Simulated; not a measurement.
# GaH4+ (triplet): the correlation ladder at distance Ga1–H4 = 2.307 Å, cc-pVDZ, part 2 of 2

Gaussian basis; cc-pVDZ, core rule «outside noble gas», up to 14 orbitals frozen. The steps go on from the part before.

## (9) CASSCF and MRCISD+Q, 4 electrons in 4 orbitals

Contents of in.yaml:

```yaml
crystal:
  periodic: [false, false, false]
  atoms:
    - {symbol: Ga, position_ang: [0.003612, -0.003603, 0.007503]}
    - {symbol: H, position_ang: [0.656116, 0.660502, 1.361372]}
    - {symbol: H, position_ang: [-0.658903, -0.657697, 1.361384]}
    - {symbol: H, position_ang: [-0.914762, 0.912538, -1.900251]}
    - {symbol: H, position_ang: [0.667708, -0.666109, -1.341504]}
basis:
  gaussian: {orbitals: cc-pVDZ}
total_charge: 1
magnetization: {spin_polarized: false, initial_magnetization: 2}
correlation: {method: fic_mrcisd_q, electrons: outside_noble_gas, active_space: {window: {electrons: 4, orbitals: 4}}}
```

Run with:

```console
$ dft run in.yaml --threads 1 --pin off --events-out ev --progress --plain --max-ram 2393MiB
```

The log of the run, shortened:

```text
Functional definition: HF
  name "HF"
  cite "Fock, Z. Phys. 61, 126 (1930) doi:10.1007/BF01340294"
  parent pbe
[...]
493 factors; integrals over basis functions are off by at most 2.3e-3 eV
[...]
mean field -52383.18431368 eV, -1925.0465169303 hartree, gradient 1.4e-6 eV, S^2 2.000000; 2 other end points of the search recorded, 0 dependent functions left out
reference -52383.18431368 eV, -1925.0465169303 hartree; 18, 16 occupied and 29, 31 virtual orbitals, 493 factors
state -52383.77840925 eV, -1925.0683495396 hartree
contracted CI cycle   1: correlation 0.00000000 eV, 0.0000000000 hartree, residual 9.42e0 eV
contracted CI cycle   2: correlation -1.74064315 eV, -0.0639674559 hartree, residual 2.06e0 eV
contracted CI cycle   3: correlation -1.84155183 eV, -0.0676757816 hartree, residual 7.76e-1 eV
contracted CI cycle   4: correlation -1.85791046 eV, -0.0682769500 hartree, residual 3.22e-1 eV
contracted CI cycle   5: correlation -1.86102527 eV, -0.0683914171 hartree, residual 1.34e-1 eV
contracted CI cycle   6: correlation -1.86157007 eV, -0.0684114381 hartree, residual 5.81e-2 eV
contracted CI cycle   7: correlation -1.86165597 eV, -0.0684145949 hartree, residual 2.26e-2 eV
contracted CI cycle   8: correlation -1.86166741 eV, -0.0684150156 hartree, residual 8.73e-3 eV
contracted CI cycle   9: correlation -1.86166905 eV, -0.0684150758 hartree, residual 3.16e-3 eV
contracted CI cycle  10: correlation -1.86166931 eV, -0.0684150851 hartree, residual 1.23e-3 eV
contracted CI cycle  11: correlation -1.86166934 eV, -0.0684150865 hartree, residual 4.81e-4 eV
state -52383.77840925 eV, -1925.0683495396 hartree; corrected -52385.74970187 eV, -1925.1407932072 hartree
Total energy: -52385.74970187 eV, -1925.1407932072 hartree
```

Wall time 1.2 s (1 thread of INTEL XEON PLATINUM 8581C at 2.30GHz, shared host).

From the report: 18 determinants; active occupations 1.97, 1.00, 1.00, 0.03.

## (10) CASSCF and NEVPT2, 4 electrons in 4 orbitals

in.yaml, as its differences from that of step 9:

```diff
@@ -12,2 +12,2 @@
 magnetization: {spin_polarized: false, initial_magnetization: 2}
-correlation: {method: fic_mrcisd_q, electrons: outside_noble_gas, active_space: {window: {electrons: 4, orbitals: 4}}}
+correlation: {method: sc_nevpt2, electrons: outside_noble_gas, active_space: {window: {electrons: 4, orbitals: 4}}}
```

Launched as before.

The log of the run:

```text
Functional definition: HF
  name "HF"
  cite "Fock, Z. Phys. 61, 126 (1930) doi:10.1007/BF01340294"
  parent pbe
  exchange = exact_x
  correlation = 0
493 factors; integrals over basis functions are off by at most 2.3e-3 eV
mean field evaluation 1: about -52382.1842 eV, gradient 7.9e0 eV
mean field evaluation 2: about -52382.1944 eV, gradient 7.9e0 eV
mean field evaluation 4: about -52383.1648 eV, gradient 1.2e0 eV
mean field evaluation 8: about -52383.1843 eV, gradient 1.2e-4 eV
mean field evaluation 16: about -52381.1866 eV, gradient 1.1e1 eV
mean field -52383.18431368 eV, -1925.0465169303 hartree, gradient 1.4e-6 eV, S^2 2.000000; 2 other end points of the search recorded, 0 dependent functions left out
reference -52383.18431368 eV, -1925.0465169303 hartree; 18, 16 occupied and 29, 31 virtual orbitals, 493 factors
state -52383.77840925 eV, -1925.0683495396 hartree
state -52383.77840925 eV, -1925.0683495396 hartree; corrected -52385.09625596 eV, -1925.1167795131 hartree
Total energy: -52385.09625596 eV, -1925.1167795131 hartree
```

Run time: 0.9 s. Hardware: 1 thread of INTEL XEON PLATINUM 8581C at 2.30GHz, shared host.

From the report: 18 determinants; active occupations 1.97, 1.00, 1.00, 0.03.

## (11) CASSCF and MRCISD+Q, 6 electrons in 8 orbitals

in.yaml, as its differences from that of step 10:

```diff
@@ -12,2 +12,2 @@
 magnetization: {spin_polarized: false, initial_magnetization: 2}
-correlation: {method: sc_nevpt2, electrons: outside_noble_gas, active_space: {window: {electrons: 4, orbitals: 4}}}
+correlation: {method: fic_mrcisd_q, electrons: outside_noble_gas, active_space: {window: {electrons: 6, orbitals: 8}, shells: [{species: Ga, l: s, shell: 4}, {species: Ga, l: p, shell: 4}, {species: H, l: s, shell: 1}]}}
```

Same command.

The log of the run, shortened:

```text
Functional definition: HF
  name "HF"
  cite "Fock, Z. Phys. 61, 126 (1930) doi:10.1007/BF01340294"
  parent pbe
[...]
934 factors; integrals over basis functions are off by at most 2.6e-7 eV
[...]
mean field -52383.18443936 eV, -1925.0465215488 hartree, gradient 1.9e-6 eV, S^2 2.000000; 2 other end points of the search recorded, 0 dependent functions left out
reference -52383.18443936 eV, -1925.0465215488 hartree; 18, 16 occupied and 29, 31 virtual orbitals, 934 factors
state -52384.71562413 eV, -1925.1027915514 hartree
contracted CI cycle   1: correlation 0.00000000 eV, 0.0000000000 hartree, residual 7.35e0 eV
contracted CI cycle   2: correlation -0.94240228 eV, -0.0346326449 hartree, residual 1.62e0 eV
contracted CI cycle   3: correlation -0.98871092 eV, -0.0363344562 hartree, residual 4.03e-1 eV
contracted CI cycle   4: correlation -0.99128691 eV, -0.0364291219 hartree, residual 9.74e-2 eV
contracted CI cycle   5: correlation -0.99143509 eV, -0.0364345677 hartree, residual 2.51e-2 eV
contracted CI cycle   6: correlation -0.99144567 eV, -0.0364349562 hartree, residual 6.64e-3 eV
contracted CI cycle   7: correlation -0.99144632 eV, -0.0364349803 hartree, residual 1.71e-3 eV
contracted CI cycle   8: correlation -0.99144637 eV, -0.0364349819 hartree, residual 4.54e-4 eV
state -52384.71562413 eV, -1925.1027915514 hartree; corrected -52385.72948107 eV, -1925.1400501066 hartree
Total energy: -52385.72948107 eV, -1925.1400501066 hartree
Checks for a lower state left out: starts, orbital_swaps
```

Run time: 3.7 s. Hardware: 1 thread of INTEL XEON PLATINUM 8581C at 2.30GHz, shared host.

From the report: 1,560 determinants; active occupations 1.97, 1.94, 1.00, 1.00, 0.05, 0.02, 0.02, 0.01.

## (12) CASSCF and NEVPT2, 6 electrons in 8 orbitals

in.yaml, as its differences from that of step 11:

```diff
@@ -12,2 +12,2 @@
 magnetization: {spin_polarized: false, initial_magnetization: 2}
-correlation: {method: fic_mrcisd_q, electrons: outside_noble_gas, active_space: {window: {electrons: 6, orbitals: 8}, shells: [{species: Ga, l: s, shell: 4}, {species: Ga, l: p, shell: 4}, {species: H, l: s, shell: 1}]}}
+correlation: {method: sc_nevpt2, electrons: outside_noble_gas, active_space: {window: {electrons: 6, orbitals: 8}, shells: [{species: Ga, l: s, shell: 4}, {species: Ga, l: p, shell: 4}, {species: H, l: s, shell: 1}]}}
```

The command is unchanged.

The log of the run:

```text
Functional definition: HF
  name "HF"
  cite "Fock, Z. Phys. 61, 126 (1930) doi:10.1007/BF01340294"
  parent pbe
  exchange = exact_x
  correlation = 0
934 factors; integrals over basis functions are off by at most 2.6e-7 eV
mean field evaluation 1: about -52382.1793 eV, gradient 7.9e0 eV
mean field evaluation 2: about -52382.1938 eV, gradient 8.0e0 eV
mean field evaluation 4: about -52383.1650 eV, gradient 1.2e0 eV
mean field evaluation 8: about -52383.1844 eV, gradient 1.1e-4 eV
mean field evaluation 16: about -52381.1859 eV, gradient 1.0e1 eV
mean field -52383.18443936 eV, -1925.0465215488 hartree, gradient 1.9e-6 eV, S^2 2.000000; 2 other end points of the search recorded, 0 dependent functions left out
reference -52383.18443936 eV, -1925.0465215488 hartree; 18, 16 occupied and 29, 31 virtual orbitals, 934 factors
state -52384.71562413 eV, -1925.1027915514 hartree
state -52384.71562413 eV, -1925.1027915514 hartree; corrected -52385.42248768 eV, -1925.1287683077 hartree
Total energy: -52385.42248768 eV, -1925.1287683077 hartree
Checks for a lower state left out: starts, orbital_swaps
```

Wall time 3 s (1 thread of INTEL XEON PLATINUM 8581C at 2.30GHz, shared host).

From the report: 1,560 determinants; active occupations 1.97, 1.94, 1.00, 1.00, 0.05, 0.02, 0.02, 0.01.

## (13) Full CI

in.yaml, as its differences from that of step 12:

```diff
@@ -12,2 +12,2 @@
 magnetization: {spin_polarized: false, initial_magnetization: 2}
-correlation: {method: sc_nevpt2, electrons: outside_noble_gas, active_space: {window: {electrons: 6, orbitals: 8}, shells: [{species: Ga, l: s, shell: 4}, {species: Ga, l: p, shell: 4}, {species: H, l: s, shell: 1}]}}
+correlation: {method: fci, electrons: outside_noble_gas}
```

The command is unchanged.

The log of the run:

```text
Functional definition: HF
  name "HF"
  cite "Fock, Z. Phys. 61, 126 (1930) doi:10.1007/BF01340294"
  parent pbe
  exchange = exact_x
  correlation = 0
934 factors; integrals over basis functions are off by at most 2.6e-7 eV
mean field evaluation 1: about -52382.1793 eV, gradient 7.9e0 eV
mean field evaluation 2: about -52382.1938 eV, gradient 8.0e0 eV
mean field evaluation 4: about -52383.1650 eV, gradient 1.2e0 eV
mean field evaluation 8: about -52383.1844 eV, gradient 1.1e-4 eV
mean field evaluation 16: about -52381.1859 eV, gradient 1.0e1 eV
mean field -52383.18443936 eV, -1925.0465215488 hartree, gradient 1.9e-6 eV, S^2 2.000000; 2 other end points of the search recorded, 0 dependent functions left out
mean field evaluation 32: about -52383.4290 eV, gradient 1.7e-4 eV
14 core orbitals not correlated: weight in the atoms' cores, before any rotation towards them, 0.999 or more for the frozen orbitals, at most 0.001 for the correlated occupied ones
reference -52383.18443936 eV, -1925.0465215488 hartree; 4, 2 occupied and 29, 31 virtual orbitals, 934 factors
state -52385.74479173 eV, -1925.1406127631 hartree
Total energy: -52385.74479173 eV, -1925.1406127631 hartree
```

It took 70 s on 1 thread of INTEL XEON PLATINUM 8581C at 2.30GHz, shared host; peak memory 1.4 GiB.

From the report: 14,883,000 determinants, symmetry A''.

## (14) Natural occupations

Natural occupations of the FCI state about the gap (report; correlated orbitals 1 to 10): 1.950, 1.923, 0.998, 0.996, 0.050, 0.018, 0.017, 0.014, 0.006, 0.005. The count of effectively unpaired electrons, Σ n²(2 − n)², is 2.04; a single determinant of this spin has 2.

## (15) The ladder

The yardstick is full CI for this spin, exact in this basis with these frozen cores. Rows without a time are mean-field rows or come out of runs for another level: lower rungs of the coupled-cluster runs, CASSCF and MRCISD of the multireference runs, or the Hartree-Fock search.

Differences are taken before rounding.

| method | energy from the lowest ROHF (meV) | from FCI (meV) | time |
| --- | --- | --- | --- |
| ROHF | 0.0 | +2560.5 |  |
| UHF | -244.6 | +2315.9 |  |
| RMP2 | -1856.1 | +704.4 |  |
| UMP2 | -1850.4 | +710.1 |  |
| RCCSD | -2492.5 | +68.0 |  |
| UCCSD | -2499.2 | +61.3 |  |
| RCCSD(T) | -2538.5 | +22.0 | 1.1 s |
| UCCSD(T) | -2540.8 | +19.7 | 0.99 s |
| BCCD(T) | -2538.7 | +21.8 | 1.2 s |
| RCCSDT | -2558.9 | +1.5 |  |
| UCCSDT | -2561.4 | -0.9 |  |
| RCCSDT(Q) | -2559.8 | +0.7 | 6 s |
| UCCSDT(Q) | -2562.3 | -1.8 | 5.5 s |
| CASSCF pair | -594.1 | +1966.4 |  |
| NEVPT2 pair | -1911.9 | +648.5 | 0.9 s |
| MRCISD pair | -2455.8 | +104.7 |  |
| MRCISD+Q pair | -2565.4 | -4.9 | 1.2 s |
| CASSCF valence | -1531.3 | +1029.2 |  |
| NEVPT2 valence | -2238.2 | +322.3 | 3 s |
| MRCISD valence | -2522.8 | +37.7 |  |
| MRCISD+Q valence | -2545.2 | +15.3 | 3.7 s |
| FCI | -2560.5 | 0 | 70 s |

Among the levels timed on like hardware and quicker than the yardstick, those that no quicker one beats, quickest first: NEVPT2 pair (0.9 s, +648.5 meV); UCCSD(T) (0.99 s, +19.7 meV); MRCISD+Q pair (1.2 s, -4.9 meV); UCCSDT(Q) (5.5 s, -1.8 meV); RCCSDT(Q) (6 s, +0.7 meV).

Not comparable, so not listed: CISD as a restricted active space (open shells left free, so some higher excitations enter) (they don't share determinant, frozen orbitals or solution with the rows shown, or repeat one).

## (16) What came out

What follows sums up all 2 parts.

| quantity | value |
| --- | --- |
| FCI from the ROHF energy | -2.5605 eV |
| RMP2 from FCI | +704.4 meV |
| UMP2 from FCI | +710.1 meV |
| RCCSD from FCI | +68.0 meV |
| RCCSD(T) from FCI | +22.0 meV |
| UCCSD(T) from FCI | +19.7 meV |
| RCCSDT(Q) from FCI | +0.7 meV |
| UCCSDT(Q) from FCI | -1.8 meV |
| NEVPT2 pair from FCI | +648.5 meV |
| MRCISD+Q pair from FCI | -4.9 meV |
| NEVPT2 valence from FCI | +322.3 meV |
| levels within 1 kcal/mol (43 meV) | RCCSD(T), UCCSD(T), BCCD(T), RCCSDT, UCCSDT, RCCSDT(Q), UCCSDT(Q), MRCISD+Q pair, MRCISD valence, MRCISD+Q valence |
| T1 diagnostic | 0.032 |
| effectively unpaired electrons | 2.04 |

RCCSD(T) lands +22.0 meV from the yardstick (0.9 % of the correlation energy). MRCISD+Q pair falls below full CI: the +Q correction isn't variational, and the cores differ from full CI's. One determinant dominates. Of the multireference levels listed MRCISD+Q pair comes nearest in total energy (-4.9 meV), which doesn't show that its space is the better one. These misses are within one basis, not against nature; the frozen cores of restricted and unrestricted runs differ, which can shift their rows.

Levels on UHF freeze UHF's core orbitals, full CI those of ROHF, so the U rows can settle a little off it for that reason alone.

RCCSDT(Q) reaches 0.7 meV from the reference in 6 s, where FCI took 70 s; the quickest level in the cost chart, NEVPT2 pair, takes 0.9 s and misses by 648.5 meV.

Hardware used for the timed runs behind this: one thread of Intel Xeon Platinum 8581C. The machines were shared, and the program was a development build.
